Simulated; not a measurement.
# CH6OSSi2: single points with varied inputs

Aim: run CH6OSSi2 under a spread of inputs, and see what each costs and gives.

Computed with an electronic-structure code, Gaussian basis. Level: the settings change from run to run.

**1. The molecule**

The geometry comes from an earlier relaxation with PBE0-D4 in a triple-zeta def2 set; it is a stationary point, not always the lowest conformer.

SMILES `O=C[SiH]([SiH3])S`, 11 atoms, charge 0, spin multiplicity 1.

Atoms are counted from 1 here; the program's logs count them from 0.

Bond lengths: O1–C2 1.205 Å, C2–Si3 1.933 Å, C2–H6 1.114 Å, Si3–Si4 2.343 Å, Si3–S5 2.126 Å, Si3–H7 1.490 Å, Si4–H8 1.486 Å, Si4–H9 1.489 Å, Si4–H10 1.486 Å, S5–H11 1.354 Å. Angles: O1–C2–Si3 122.0°, O1–C2–H6 119.3°, Si3–C2–H6 118.6°, C2–Si3–Si4 109.4°, C2–Si3–S5 104.3°, C2–Si3–H7 106.8°, Si4–Si3–S5 112.9°, Si4–Si3–H7 109.8°, S5–Si3–H7 113.2°, Si3–Si4–H8 109.3°, Si3–Si4–H9 110.3°, Si3–Si4–H10 109.3°, H8–Si4–H9 109.0°, H8–Si4–H10 109.5°, H9–Si4–H10 109.4°, Si3–S5–H11 88.8°.

**2. rPW86-PBE/aug-cc-pVTZ**

Options: unrestricted orbitals, a grid of angular degree 23, D3(BJ) dispersion.

Contents of in.yaml:

```yaml
crystal:
  periodic: [false, false, false]
  atoms:
    - {symbol: O, position_ang: [-1.928662, 0.917608, -1.513196]}
    - {symbol: C, position_ang: [-0.789223, 1.094518, -1.164727]}
    - {symbol: Si, position_ang: [0.343993, -0.361135, -0.586707]}
    - {symbol: Si, position_ang: [0.885047, -0.073364, 1.674648]}
    - {symbol: S, position_ang: [-0.817097, -2.105965, -0.942558]}
    - {symbol: H, position_ang: [-0.373233, 2.128229, -1.162133]}
    - {symbol: H, position_ang: [1.581375, -0.300072, -1.414754]}
    - {symbol: H, position_ang: [1.685678, -1.235601, 2.141051]}
    - {symbol: H, position_ang: [1.681792, 1.170393, 1.859982]}
    - {symbol: H, position_ang: [-0.365961, 0.019375, 2.470421]}
    - {symbol: H, position_ang: [-1.838311, -1.311083, -1.341527]}
basis:
  gaussian: {orbitals: aug-cc-pVTZ, final_grid: {core_spheres: 8, valence_spheres: 7, degree: 23}}
magnetization: {spin_polarized: true, initial_magnetization: 0}
hamiltonian: {xc: {name: rPW86-PBE}, dispersion: d3bj}
output: {forces: true}
```

The run is started by

```sh
> dft run in.yaml --threads 4 --pin off --events-out ev --progress --plain --max-ram 10444MiB
```

Output:

```text
Functional definition: rPW86-PBE
  name "rPW86-PBE"
  cite "Murray, Lee & Langreth, J. Chem. Theory Comput. 5, 2754 (2009) doi:10.1021/ct900365q"
  cite "Perdew, Burke & Ernzerhof, Phys. Rev. Lett. 77, 3865 (1996) doi:10.1103/PhysRevLett.77.3865"
  parent pbe
  exchange = rpw86_x
  correlation = pbe_c
1805 factors; their error is unknown
mean field evaluation 1: about -29800.5889 eV, gradient 3.9e1 eV
mean field evaluation 2: about -29765.4303 eV, gradient 9.4e1 eV
mean field evaluation 4: about -29806.7573 eV, gradient 1.0e1 eV
mean field evaluation 8: about -29807.1969 eV, gradient 1.1e-1 eV
mean field evaluation 16: about -29807.1568 eV, gradient 3.1e-3 eV
mean field -29807.15679327 eV, -1095.3928081361 hartree, gradient 3.2e-5 eV, S^2 0.000000; 0 other end points of the search recorded, 0 dependent functions left out
the calculation of the forces begins
reference -29807.15700182 eV, -1095.3928158003 hartree; 32, 32 occupied and 348, 348 virtual orbitals, 1805 factors
Total energy: -29807.47160801 eV, -1095.4043773644 hartree
Atom 0 at    -1.928662     0.917608    -1.513196 Å, force    -1.247576    -0.160770    -0.380903 eV/Å
Atom 1 at    -0.789223     1.094518    -1.164727 Å, force     0.943432     0.323977     0.247546 eV/Å
Atom 2 at     0.343993    -0.361135    -0.586707 Å, force     0.324256     0.131560     0.072947 eV/Å
Atom 3 at     0.885047    -0.073364     1.674648 Å, force     0.035855     0.014160     0.075030 eV/Å
Atom 4 at    -0.817097    -2.105965    -0.942558 Å, force    -0.045533    -0.595798    -0.001477 eV/Å
Atom 5 at    -0.373233     2.128229    -1.162133 Å, force     0.077298     0.118911     0.013790 eV/Å
Atom 6 at     1.581375    -0.300072    -1.414754 Å, force     0.123042     0.007252    -0.067188 eV/Å
Atom 7 at     1.685678    -1.235601     2.141051 Å, force     0.057013    -0.078547     0.047895 eV/Å
Atom 8 at     1.681792     1.170393     1.859982 Å, force     0.059271     0.087346     0.024996 eV/Å
Atom 9 at    -0.365961     0.019375     2.470421 Å, force    -0.083475     0.004694     0.059314 eV/Å
Atom 10 at    -1.838311    -1.311083    -1.341527 Å, force    -0.243582     0.147215    -0.091949 eV/Å
Dipole moment:     0.346747     0.242945     0.141475 e Å
```

Wall time 4.9 s (4 threads of Intel Xeon Platinum 8488C, shared host); peak memory 0.91 GiB.

Largest force 1.314 eV/Å, dipole 2.14 D, ⟨S²⟩ 0.000.

**3. wB97/aug-pcseg-2**

Edit in.yaml of step 2 so:

```diff
@@ -15,5 +15,4 @@
 basis:
-  gaussian: {orbitals: aug-cc-pVTZ, final_grid: {core_spheres: 8, valence_spheres: 7, degree: 23}}
-magnetization: {spin_polarized: true, initial_magnetization: 0}
-hamiltonian: {xc: {name: rPW86-PBE}, dispersion: d3bj}
+  gaussian: {orbitals: aug-pcseg-2}
+hamiltonian: {xc: {name: wB97}}
 output: {forces: true}
```

Same command.

Output:

```text
Functional definition: wB97
  name "wB97"
  cite "Chai & Head-Gordon, J. Chem. Phys. 128, 084106 (2008) doi:10.1063/1.2834918"
  cite "Becke, J. Chem. Phys. 107, 8554 (1997) doi:10.1063/1.475007"
  parameter omega = 0.4/bohr
  parameter cx1 = 1.13116
  parameter cx2 = -2.74915
  parameter cx3 = 12.0900
  parameter cx4 = -5.71642
  parameter css1 = -2.55352
  parameter css2 = 11.8926
  parameter css3 = -26.9452
  parameter css4 = 17.0927
  parameter cos1 = 3.99051
  parameter cos2 = -17.0066
  parameter cos3 = 1.07292
  parameter cos4 = 8.88211
  # The coefficients of nought are those of the uniform gas.
  exchange = spin_sum(e_x_unif_sr(omega)*poly(b97_u_x, 1, cx1, cx2, cx3, cx4)) + exact_x_lr(omega)
  correlation = spin_sum(e_c_pw_same_spin*poly(b97_u_same, 1, css1, css2, css3, css4))
      + integral(e_c_pw_opposite_spin*poly(b97_u_opposite, 1, cos1, cos2, cos3, cos4))
1759 factors; their error is unknown
881 factors; integrals over basis functions are off by at most 3.5e-5 eV
mean field evaluation 1: about -29770.4973 eV, gradient 4.1e1 eV
mean field evaluation 2: about -29769.4759 eV, gradient 5.2e1 eV
mean field evaluation 4: about -29773.9648 eV, gradient 2.1e0 eV
mean field evaluation 8: about -29773.9823 eV, gradient 1.4e-1 eV
mean field evaluation 16: about -29773.9364 eV, gradient 7.6e-4 eV
mean field -29773.93642669 eV, -1094.1719821821 hartree, gradient 2.2e-5 eV, S^2 0.000000; 0 other end points of the search recorded, 0 dependent functions left out
the calculation of the forces begins
reference -29773.93640382 eV, -1094.1719813415 hartree; 32, 32 occupied and 348, 348 virtual orbitals, 1759 factors
Total energy: -29773.93640382 eV, -1094.1719813415 hartree
Atom 0 at    -1.928662     0.917608    -1.513196 Å, force    -0.348976    -0.010288    -0.120552 eV/Å
Atom 1 at    -0.789223     1.094518    -1.164727 Å, force     0.424723     0.057155     0.139677 eV/Å
Atom 2 at     0.343993    -0.361135    -0.586707 Å, force     0.037343    -0.060559    -0.027229 eV/Å
Atom 3 at     0.885047    -0.073364     1.674648 Å, force     0.017070    -0.006983     0.068974 eV/Å
Atom 4 at    -0.817097    -2.105965    -0.942558 Å, force    -0.087042     0.263770    -0.043198 eV/Å
Atom 5 at    -0.373233     2.128229    -1.162133 Å, force    -0.056992    -0.042796    -0.014951 eV/Å
Atom 6 at     1.581375    -0.300072    -1.414754 Å, force    -0.091094    -0.016804     0.043908 eV/Å
Atom 7 at     1.685678    -1.235601     2.141051 Å, force    -0.045857     0.063147    -0.035039 eV/Å
Atom 8 at     1.681792     1.170393     1.859982 Å, force    -0.048376    -0.066355    -0.021664 eV/Å
Atom 9 at    -0.365961     0.019375     2.470421 Å, force     0.063119    -0.003912    -0.046066 eV/Å
Atom 10 at    -1.838311    -1.311083    -1.341527 Å, force     0.136082    -0.176374     0.056139 eV/Å
Dipole moment:     0.399067     0.261571     0.159717 e Å
```

Run time: 12 s. Hardware: 4 threads of Intel Xeon Platinum 8488C, shared host; peak memory 1.5 GiB.

Largest force 0.451 eV/Å, dipole 2.42 D.

**4. BHLYP/pcseg-2**

Options: charge +1, multiplicity 2, coordinates scaled by 1.05.

Contents of in.yaml:

```yaml
crystal:
  periodic: [false, false, false]
  atoms:
    - {symbol: O, position_ang: [-2.025095, 0.963488, -1.588856]}
    - {symbol: C, position_ang: [-0.828684, 1.149244, -1.222964]}
    - {symbol: Si, position_ang: [0.361193, -0.379192, -0.616042]}
    - {symbol: Si, position_ang: [0.929299, -0.077033, 1.758381]}
    - {symbol: S, position_ang: [-0.857952, -2.211263, -0.989686]}
    - {symbol: H, position_ang: [-0.391894, 2.234641, -1.220240]}
    - {symbol: H, position_ang: [1.660444, -0.315075, -1.485492]}
    - {symbol: H, position_ang: [1.769962, -1.297382, 2.248104]}
    - {symbol: H, position_ang: [1.765881, 1.228912, 1.952981]}
    - {symbol: H, position_ang: [-0.384259, 0.020344, 2.593942]}
    - {symbol: H, position_ang: [-1.930227, -1.376637, -1.408603]}
basis:
  gaussian: {orbitals: pcseg-2}
total_charge: 1
magnetization: {spin_polarized: true, initial_magnetization: 1}
hamiltonian: {xc: {name: BHLYP}}
output: {forces: true}
```

Same command.

Output:

```text
Functional definition: BHLYP
  name "BHLYP"
  cite "Becke, J. Chem. Phys. 98, 1372 (1993) doi:10.1063/1.464304"
  cite "Becke, Phys. Rev. A 38, 3098 (1988) doi:10.1103/PhysRevA.38.3098"
  cite "Lee, Yang & Parr, Phys. Rev. B 37, 785 (1988) doi:10.1103/PhysRevB.37.785"
  parameter a = 0.5
  exchange = (1 - a)*b88_x + a*exact_x
  correlation = lyp_c
1603 factors; their error is unknown
mean field evaluation 1: about -29754.5835 eV, gradient 4.3e1 eV
mean field evaluation 2: about -29715.8875 eV, gradient 9.5e1 eV
mean field evaluation 4: about -29762.3389 eV, gradient 5.5e0 eV
mean field evaluation 8: about -29762.5232 eV, gradient 2.3e-1 eV
mean field evaluation 16: about -29762.8469 eV, gradient 7.6e-3 eV
mean field evaluation 32: about -29762.8469 eV, gradient 2.3e-5 eV
mean field -29762.84687539 eV, -1093.7644486883 hartree, gradient 2.3e-5 eV, S^2 0.761168; 6 other end points of the search recorded, 0 dependent functions left out
the calculation of the forces begins
reference -29762.84710519 eV, -1093.7644571332 hartree; 32, 31 occupied and 214, 215 virtual orbitals, 1603 factors
Total energy: -29762.84710519 eV, -1093.7644571332 hartree
Atom 0 at    -2.025095     0.963488    -1.588856 Å, force     5.610471     0.393564     1.795624 eV/Å
Atom 1 at    -0.828684     1.149244    -1.222964 Å, force    -4.118261     0.125195    -1.358155 eV/Å
Atom 2 at     0.361193    -0.379192    -0.616042 Å, force     0.503454     1.464169    -0.795794 eV/Å
Atom 3 at     0.929299    -0.077033     1.758381 Å, force     0.278375    -0.094382     1.993212 eV/Å
Atom 4 at    -0.857952    -2.211263    -0.989686 Å, force    -0.629471     1.547190    -0.462245 eV/Å
Atom 5 at    -0.391894     2.234641    -1.220240 Å, force    -0.729081    -1.966489    -0.014998 eV/Å
Atom 6 at     1.660444    -0.315075    -1.485492 Å, force    -1.248899    -0.484901     0.785468 eV/Å
Atom 7 at     1.769962    -1.297382     2.248104 Å, force    -0.847312     1.081451    -0.739254 eV/Å
Atom 8 at     1.765881     1.228912     1.952981 Å, force    -0.866207    -1.204189    -0.640128 eV/Å
Atom 9 at    -0.384259     0.020344     2.593942 Å, force     1.151812    -0.120769    -1.041553 eV/Å
Atom 10 at    -1.930227    -1.376637    -1.408603 Å, force     0.895119    -0.740840     0.477823 eV/Å
Dipole moment:     0.434002    -0.376811     0.040734 e Å
```

Run time: 11 s. Hardware: 4 threads of Intel Xeon Platinum 8488C, shared host; peak memory 0.97 GiB.

Largest force 5.904 eV/Å, ⟨S²⟩ 0.761.

**5. PBEsol/def2-TZVPP**

Options: D4 dispersion, high accuracy.

Contents of in.yaml:

```yaml
crystal:
  periodic: [false, false, false]
  atoms:
    - {symbol: O, position_ang: [-1.928662, 0.917608, -1.513196]}
    - {symbol: C, position_ang: [-0.789223, 1.094518, -1.164727]}
    - {symbol: Si, position_ang: [0.343993, -0.361135, -0.586707]}
    - {symbol: Si, position_ang: [0.885047, -0.073364, 1.674648]}
    - {symbol: S, position_ang: [-0.817097, -2.105965, -0.942558]}
    - {symbol: H, position_ang: [-0.373233, 2.128229, -1.162133]}
    - {symbol: H, position_ang: [1.581375, -0.300072, -1.414754]}
    - {symbol: H, position_ang: [1.685678, -1.235601, 2.141051]}
    - {symbol: H, position_ang: [1.681792, 1.170393, 1.859982]}
    - {symbol: H, position_ang: [-0.365961, 0.019375, 2.470421]}
    - {symbol: H, position_ang: [-1.838311, -1.311083, -1.341527]}
basis:
  gaussian: {orbitals: def2-TZVPP}
hamiltonian: {xc: {name: PBEsol}, dispersion: d4}
accuracy: high
```

The command is unchanged.

Output:

```text
Functional definition: PBEsol
  name "PBEsol"
  cite "Perdew et al., Phys. Rev. Lett. 100, 136406 (2008) doi:10.1103/PhysRevLett.100.136406"
  cite "Perdew, Burke & Ernzerhof, Phys. Rev. Lett. 77, 3865 (1996) doi:10.1103/PhysRevLett.77.3865"
  parent pbesol
  exchange = pbesol_x
  correlation = pbesol_c
4735 factors; integrals over basis functions are off by at most 3.9e-8 eV
mean field evaluation 1: about -29694.8030 eV, gradient 4.9e1 eV
mean field evaluation 2: about -29670.2434 eV, gradient 1.1e2 eV
mean field evaluation 4: about -29699.7368 eV, gradient 1.1e1 eV
mean field evaluation 8: about -29700.0024 eV, gradient 4.3e-1 eV
mean field evaluation 16: about -29699.9930 eV, gradient 1.7e-4 eV
mean field -29699.99298954 eV, -1091.4546109872 hartree, gradient 5.9e-8 eV, S^2 0.000000; 0 other end points of the search recorded, 0 dependent functions left out
reference -29699.99299400 eV, -1091.4546111511 hartree; 32, 32 occupied and 240, 240 virtual orbitals, 4735 factors
Total energy: -29700.09921222 eV, -1091.4585145987 hartree
```

It took 8 s on 4 threads of Intel Xeon Platinum 8488C, shared host; peak memory 1.9 GiB.

**6. HF/6-31G***

Options: multiplicity 3.

Edit in.yaml of step 5 so:

```diff
@@ -15,4 +15,4 @@
 basis:
-  gaussian: {orbitals: def2-TZVPP}
-hamiltonian: {xc: {name: PBEsol}, dispersion: d4}
-accuracy: high
+  gaussian: {orbitals: "6-31G*"}
+magnetization: {spin_polarized: true, initial_magnetization: 2}
+hamiltonian: {xc: {name: HF}}
```

Same command.

Output:

```text
Functional definition: HF
  name "HF"
  cite "Fock, Z. Phys. 61, 126 (1930) doi:10.1007/BF01340294"
  parent pbe
  exchange = exact_x
  correlation = 0
960 factors; integrals over basis functions are off by at most 7.9e-4 eV
mean field evaluation 1: about -29695.3383 eV, gradient 2.4e1 eV
mean field evaluation 2: about -29695.4285 eV, gradient 2.4e1 eV
mean field evaluation 4: about -29699.7701 eV, gradient 4.6e0 eV
mean field evaluation 8: about -29700.6784 eV, gradient 5.0e-1 eV
mean field evaluation 16: about -29693.5234 eV, gradient 2.6e1 eV
mean field evaluation 32: about -29700.6884 eV, gradient 2.5e-1 eV
mean field -29700.69023699 eV, -1091.4802343584 hartree, gradient 4.6e-5 eV, S^2 2.019223; 0 other end points of the search recorded, 0 dependent functions left out
reference -29700.69023699 eV, -1091.4802343584 hartree; 33, 31 occupied and 66, 68 virtual orbitals, 960 factors
Total energy: -29700.69023699 eV, -1091.4802343584 hartree
```

Run time: 0.95 s. Hardware: 4 threads of Intel Xeon Platinum 8488C, shared host; peak memory 0.27 GiB.

⟨S²⟩ 2.019.

[end of part 1 of 2]
